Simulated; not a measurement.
# CH₄I₂OZr: one molecule under many settings, part 2 of 2

Gaussian basis; the settings change from run to run.

## Step 6: PBE/def2-TZVPD

Set apart from the defaults: multiplicity 3, high accuracy.

The input, in.yaml:

```yaml
crystal:
  periodic: [false, false, false]
  atoms:
    - {symbol: C, position_ang: [-1.251546, 0.573570, -0.372223]}
    - {symbol: Zr, position_ang: [0.748195, -0.271681, -0.125850]}
    - {symbol: O, position_ang: [0.859756, -0.690075, 1.706973]}
    - {symbol: I, position_ang: [0.851473, -2.490773, -1.696831]}
    - {symbol: I, position_ang: [2.507551, 1.674507, -0.846694]}
    - {symbol: H, position_ang: [-1.414938, 0.852856, -1.419573]}
    - {symbol: H, position_ang: [-1.375121, 1.468549, 0.247882]}
    - {symbol: H, position_ang: [-2.019816, -0.152801, -0.084207]}
    - {symbol: H, position_ang: [1.094445, -0.964141, 2.590514]}
basis:
  gaussian: {orbitals: def2-TZVPD}
magnetization: {spin_polarized: true, initial_magnetization: 2}
hamiltonian: {xc: {name: PBE}}
accuracy: high
output: {forces: true}
```

Started as:

```console
dft run in.yaml --threads 2 --pin off --events-out ev --progress --plain --max-ram 22528MiB --backend cuda --devices 0, --max-vram 18GiB
```

The program printed, shortened:

```text
Functional definition: PBE
  name "PBE"
  cite "Perdew, Burke & Ernzerhof, Phys. Rev. Lett. 77, 3865 (1996) doi:10.1103/PhysRevLett.77.3865"
  parent pbe
[...]
4651 factors; integrals over basis functions are off by at most 3.1e-8 eV
[...]
mean field -20631.30041114 eV, -758.1863057117 hartree, gradient 5.2e-8 eV, S^2 2.003692; 10 other end points of the search recorded, 0 dependent functions left out
[...]
reference -20631.30041916 eV, -758.1863060065 hartree; 41, 39 occupied and 230, 232 virtual orbitals, 4651 factors
Total energy: -20631.30041916 eV, -758.1863060065 hartree
Atom 0 at    -1.251546     0.573570    -0.372223 Å, force    -2.473532     0.848588     0.080549 eV/Å
Atom 1 at     0.748195    -0.271681    -0.125850 Å, force     1.156330    -0.412291    -0.242507 eV/Å
Atom 2 at     0.859756    -0.690075     1.706973 Å, force    -0.199786     0.015455     0.621316 eV/Å
Atom 3 at     0.851473    -2.490773    -1.696831 Å, force     0.041803    -0.725261    -0.629599 eV/Å
Atom 4 at     2.507551     1.674507    -0.846694 Å, force     0.678857     0.687339    -0.323857 eV/Å
Atom 5 at    -1.414938     0.852856    -1.419573 Å, force     0.479082    -0.127227    -0.354566 eV/Å
Atom 6 at    -1.375121     1.468549     0.247882 Å, force     0.282400     0.226101     0.256364 eV/Å
Atom 7 at    -2.019816    -0.152801    -0.084207 Å, force    -0.070260    -0.357570     0.078545 eV/Å
Atom 8 at     1.094445    -0.964141     2.590514 Å, force     0.105105    -0.155133     0.513753 eV/Å
Dipole moment:    -0.308669     0.073484     0.393917 e Å
```

It took 23 s on 1 × H100 (card shared with other runs) with 2 threads of AMD EPYC 7R13, shared host; peak host memory 1.4 GiB.

Largest force 2.616 eV/Å, dipole 2.43 D, ⟨S²⟩ 2.004.

## Step 7: HF/def2-SVPD

Options: charge +1, multiplicity 2, high accuracy.

Changes to in.yaml since step 6:

```diff
@@ -13,5 +13,6 @@
 basis:
-  gaussian: {orbitals: def2-TZVPD}
-magnetization: {spin_polarized: true, initial_magnetization: 2}
-hamiltonian: {xc: {name: PBE}}
+  gaussian: {orbitals: def2-SVPD}
+total_charge: 1
+magnetization: {spin_polarized: true, initial_magnetization: 1}
+hamiltonian: {xc: {name: HF}}
 accuracy: high
```

Started as:

```console
dft run in.yaml --threads 2 --pin off --events-out ev --progress --plain --max-ram 22528MiB --backend cpu
```

The program printed, shortened:

```text
Functional definition: HF
  name "HF"
  cite "Fock, Z. Phys. 61, 126 (1930) doi:10.1007/BF01340294"
  parent pbe
[...]
3856 factors; integrals over basis functions are off by at most 3.6e-9 eV
[...]
mean field -20536.31671205 eV, -754.6957191524 hartree, gradient 1.6e-8 eV, S^2 0.759357; 6 other end points of the search recorded, 0 dependent functions left out
[...]
reference -20536.31671205 eV, -754.6957191524 hartree; 40, 39 occupied and 139, 140 virtual orbitals, 3856 factors
Total energy: -20536.31671205 eV, -754.6957191524 hartree
Atom 0 at    -1.251546     0.573570    -0.372223 Å, force     0.099108    -0.169146    -0.133550 eV/Å
Atom 1 at     0.748195    -0.271681    -0.125850 Å, force    -0.184879     2.926431     2.329894 eV/Å
Atom 2 at     0.859756    -0.690075     1.706973 Å, force     0.193325    -0.604112     0.176482 eV/Å
Atom 3 at     0.851473    -2.490773    -1.696831 Å, force     0.177310    -2.309105    -1.668360 eV/Å
Atom 4 at     2.507551     1.674507    -0.846694 Å, force     0.027580    -0.189545    -0.186090 eV/Å
Atom 5 at    -1.414938     0.852856    -1.419573 Å, force    -0.060758     0.060092     0.004717 eV/Å
Atom 6 at    -1.375121     1.468549     0.247882 Å, force     0.014641    -0.060984    -0.026094 eV/Å
Atom 7 at    -2.019816    -0.152801    -0.084207 Å, force    -0.057028     0.019243     0.037094 eV/Å
Atom 8 at     1.094445    -0.964141     2.590514 Å, force    -0.209300     0.327126    -0.534091 eV/Å
Dipole moment:    -0.525421    -1.228453     0.076687 e Å
```

Wall time 3.2 min (2 threads of AMD EPYC 7R13, shared host); peak memory 1.5 GiB.

Largest force 3.745 eV/Å, ⟨S²⟩ 0.759.

## Step 8: wB97X-V/def2-SVP

Changes to in.yaml since step 7:

```diff
@@ -13,7 +13,3 @@
 basis:
-  gaussian: {orbitals: def2-SVPD}
-total_charge: 1
-magnetization: {spin_polarized: true, initial_magnetization: 1}
-hamiltonian: {xc: {name: HF}}
-accuracy: high
-output: {forces: true}
+  gaussian: {orbitals: def2-SVP}
+hamiltonian: {xc: {name: wB97X-V}}
```

Launched as before.

The program printed, shortened:

```text
Functional definition: wB97X-V
  name "wB97X-V"
  cite "Mardirossian & Head-Gordon, Phys. Chem. Chem. Phys. 16, 9904 (2014) doi:10.1039/C3CP54374A"
  cite "Becke, J. Chem. Phys. 107, 8554 (1997) doi:10.1063/1.475007"
  cite "Vydrov & Van Voorhis, J. Chem. Phys. 133, 244103 (2010) doi:10.1063/1.3521275"
[...]
      + integral(e_c_pw_opposite_spin*poly(b97_u_opposite, cos0, cos1)) + vv10(b, c)
1483 factors; integrals over basis functions are off by at most 1.1e-3 eV
345 factors; integrals over basis functions are off by at most 8.3e-6 eV
[...]
mean field -20632.03592479 eV, -758.2133353396 hartree, gradient 4.8e-5 eV, S^2 0.000000; 0 other end points of the search recorded, 0 dependent functions left out
reference -20632.03592126 eV, -758.2133352099 hartree; 40, 40 occupied and 91, 91 virtual orbitals, 1483 factors
Total energy: -20632.03592126 eV, -758.2133352099 hartree
```

Run time: 15 s. Hardware: 2 threads of AMD EPYC 7R13, shared host.

## Step 9: SPW92/ANO-RCC-VTZP

Set apart from the defaults: charge +1, multiplicity 2, coordinates scaled by 0.96.

The input, in.yaml:

```yaml
crystal:
  periodic: [false, false, false]
  atoms:
    - {symbol: C, position_ang: [-1.201484, 0.550627, -0.357334]}
    - {symbol: Zr, position_ang: [0.718267, -0.260814, -0.120816]}
    - {symbol: O, position_ang: [0.825366, -0.662472, 1.638694]}
    - {symbol: I, position_ang: [0.817414, -2.391142, -1.628957]}
    - {symbol: I, position_ang: [2.407249, 1.607526, -0.812826]}
    - {symbol: H, position_ang: [-1.358340, 0.818742, -1.362790]}
    - {symbol: H, position_ang: [-1.320116, 1.409807, 0.237967]}
    - {symbol: H, position_ang: [-1.939023, -0.146689, -0.080839]}
    - {symbol: H, position_ang: [1.050667, -0.925575, 2.486893]}
basis:
  gaussian: {orbitals: ANO-RCC-VTZP}
total_charge: 1
magnetization: {spin_polarized: true, initial_magnetization: 1}
hamiltonian: {xc: {name: SPW92}}
output: {forces: true}
```

Started as:

```console
dft run in.yaml --threads 2 --pin off --events-out ev --progress --plain --max-ram 22528MiB --backend cuda --devices 0, --max-vram 18GiB
```

The program printed, shortened:

```text
Functional definition: SPW92
  name "SPW92"
  cite "Dirac, Proc. Camb. Phil. Soc. 26, 376 (1930) doi:10.1017/S0305004100016108"
  cite "Slater, Phys. Rev. 81, 385 (1951) doi:10.1103/PhysRev.81.385"
  cite "Perdew & Wang, Phys. Rev. B 45, 13244 (1992) doi:10.1103/PhysRevB.45.13244"
[...]
2432 factors; their error is unknown
[...]
mean field -487815.49395766 eV, -17926.8887497265 hartree, gradient 1.2e-5 eV, S^2 0.751508; 10 other end points of the search recorded, 0 dependent functions left out
[...]
reference -487815.49402432 eV, -17926.8887521760 hartree; 82, 81 occupied and 238, 239 virtual orbitals, 2432 factors
Total energy: -487815.49402432 eV, -17926.8887521760 hartree
Relativity: scalar
Atom 0 at    -1.201484     0.550627    -0.357334 Å, force    -0.181704    -0.106396     0.037178 eV/Å
Atom 1 at     0.718267    -0.260814    -0.120816 Å, force     0.042207     0.276302    -0.490207 eV/Å
Atom 2 at     0.825366    -0.662472     1.638694 Å, force    -0.600844     0.539379    -1.603524 eV/Å
Atom 3 at     0.817414    -2.391142    -1.628957 Å, force     0.161125    -0.921530    -0.682090 eV/Å
Atom 4 at     2.407249     1.607526    -0.812826 Å, force     0.849056     0.702236    -0.354893 eV/Å
Atom 5 at    -1.358340     0.818742    -1.362790 Å, force     0.068066     0.343509    -1.986977 eV/Å
Atom 6 at    -1.320116     1.409807     0.237967 Å, force     0.103825     1.543016     1.301033 eV/Å
Atom 7 at    -1.939023    -0.146689    -0.080839 Å, force    -1.205127    -1.415102     0.591982 eV/Å
Atom 8 at     1.050667    -0.925575     2.486893 Å, force     0.763395    -0.961415     3.187498 eV/Å
Dipole moment:    -0.413718     0.099161     0.498432 e Å
```

Run time: 22 s. Hardware: 1 × H100 (card shared with other runs) with 2 threads of AMD EPYC 7R13, shared host; peak host memory 1.2 GiB.

Largest force 3.416 eV/Å, ⟨S²⟩ 0.752.

## Step 10: B3LYP/def2-TZVP

Options: atoms shaken by 0.03 Å.

The input, in.yaml:

```yaml
crystal:
  periodic: [false, false, false]
  atoms:
    - {symbol: C, position_ang: [-1.180947, 0.602517, -0.360602]}
    - {symbol: Zr, position_ang: [0.776042, -0.237221, -0.104783]}
    - {symbol: O, position_ang: [0.842273, -0.649352, 1.769445]}
    - {symbol: I, position_ang: [0.887932, -2.485783, -1.666284]}
    - {symbol: I, position_ang: [2.490309, 1.648658, -0.829429]}
    - {symbol: H, position_ang: [-1.429510, 0.891208, -1.463725]}
    - {symbol: H, position_ang: [-1.343712, 1.464396, 0.263508]}
    - {symbol: H, position_ang: [-1.998393, -0.149008, -0.048027]}
    - {symbol: H, position_ang: [1.077153, -0.951311, 2.553707]}
basis:
  gaussian: {orbitals: def2-TZVP}
hamiltonian: {xc: {name: B3LYP}}
output: {forces: true}
```

Started as:

```console
dft run in.yaml --threads 2 --pin off --events-out ev --progress --plain --max-ram 22528MiB --backend cpu
```

The program printed, shortened:

```text
Functional definition: B3LYP
  name "B3LYP"
  cite "Stephens, Devlin, Chabalowski & Frisch, J. Phys. Chem. 98, 11623 (1994) doi:10.1021/j100096a001"
  cite "Becke, Phys. Rev. A 38, 3098 (1988) doi:10.1103/PhysRevA.38.3098"
  cite "Lee, Yang & Parr, Phys. Rev. B 37, 785 (1988) doi:10.1103/PhysRevB.37.785"
  cite "Vosko, Wilk & Nusair, Can. J. Phys. 58, 1200 (1980) doi:10.1139/p80-159"
[...]
1684 factors; their error is unknown
[...]
mean field -20644.41685226 eV, -758.6683260322 hartree, gradient 1.7e-5 eV, S^2 0.000000; 0 other end points of the search recorded, 0 dependent functions left out
[...]
reference -20644.41715410 eV, -758.6683371247 hartree; 40, 40 occupied and 186, 186 virtual orbitals, 1684 factors
Total energy: -20644.41715410 eV, -758.6683371247 hartree
Atom 0 at    -1.180947     0.602517    -0.360602 Å, force    -2.324525    -0.695804    -1.677132 eV/Å
Atom 1 at     0.776042    -0.237221    -0.104783 Å, force    -0.053696    -1.095130     0.705364 eV/Å
Atom 2 at     0.842273    -0.649352     1.769445 Å, force    -1.569294     2.156124    -5.776573 eV/Å
Atom 3 at     0.887932    -2.485783    -1.666284 Å, force     0.013688    -0.088817    -0.066528 eV/Å
Atom 4 at     2.490309     1.648658    -0.829429 Å, force     0.702918     0.760846    -0.269508 eV/Å
Atom 5 at    -1.429510     0.891208    -1.463725 Å, force     0.490625    -0.412293     1.764047 eV/Å
Atom 6 at    -1.343712     1.464396     0.263508 Å, force    -0.021221     0.610067     0.273084 eV/Å
Atom 7 at    -1.998393    -0.149008    -0.048027 Å, force     1.146132     0.841606    -0.431582 eV/Å
Atom 8 at     1.077153    -0.951311     2.553707 Å, force     1.615372    -2.076600     5.478828 eV/Å
Dipole moment:    -0.113367     0.045272     0.436959 e Å
```

Run time: 9.5 s. Hardware: 2 threads of AMD EPYC 7R13, shared host; peak memory 0.82 GiB.

Largest force 6.362 eV/Å, dipole 2.18 D.

## Step 11: All runs side by side

```tsv
level	charge	multiplicity	geometry	functions	energy (eV)	time
r2SCANh/def2-mTZVPP	0	1	relaxed, point charge	168	-20638.361	12 s
wB97M-V/def2-SVPD	1	2	shaken	179	-20613.821	50 s
B2GP-PLYP/def2-TZVP	0	1	relaxed	226	-20621.405	35 s
PBEsol/def2-TZVP	0	1	relaxed	226	-20605.695	17 s
PBE/def2-TZVPD	0	3	relaxed	271	-20631.300	23 s
HF/def2-SVPD	1	2	relaxed	179	-20536.317	3.2 min
wB97X-V/def2-SVP	0	1	relaxed	131	-20632.036	15 s
SPW92/ANO-RCC-VTZP	1	2	scaled	320	-487815.494	22 s
B3LYP/def2-TZVP	0	1	shaken	226	-20644.417	9.5 s
```

## Step 12: What came out

The summary covers parts 1 to 2.

| quantity | value |
| --- | --- |
| runs | 9 |
| quickest | B3LYP/def2-TZVP, 9.5 s |
| slowest | HF/def2-SVPD, 3.2 min |
| spread of total energies, same state and geometry | 26.3 eV |
| dipole, same state and geometry | 2.65 to 2.75 D |

Run time spans a factor of 20, from B3LYP/def2-TZVP to HF/def2-SVPD. The jobs differ in tasks and options as well as level. The totals spread over 26 eV; they can't be compared across methods or bases. At the PBE0-D4/def2-TZVP geometry and in the same state, runs without warnings or point charges leave forces up to 0.66 eV/Å (PBEsol/def2-TZVP), against 6.4 eV/Å where the atoms were moved.
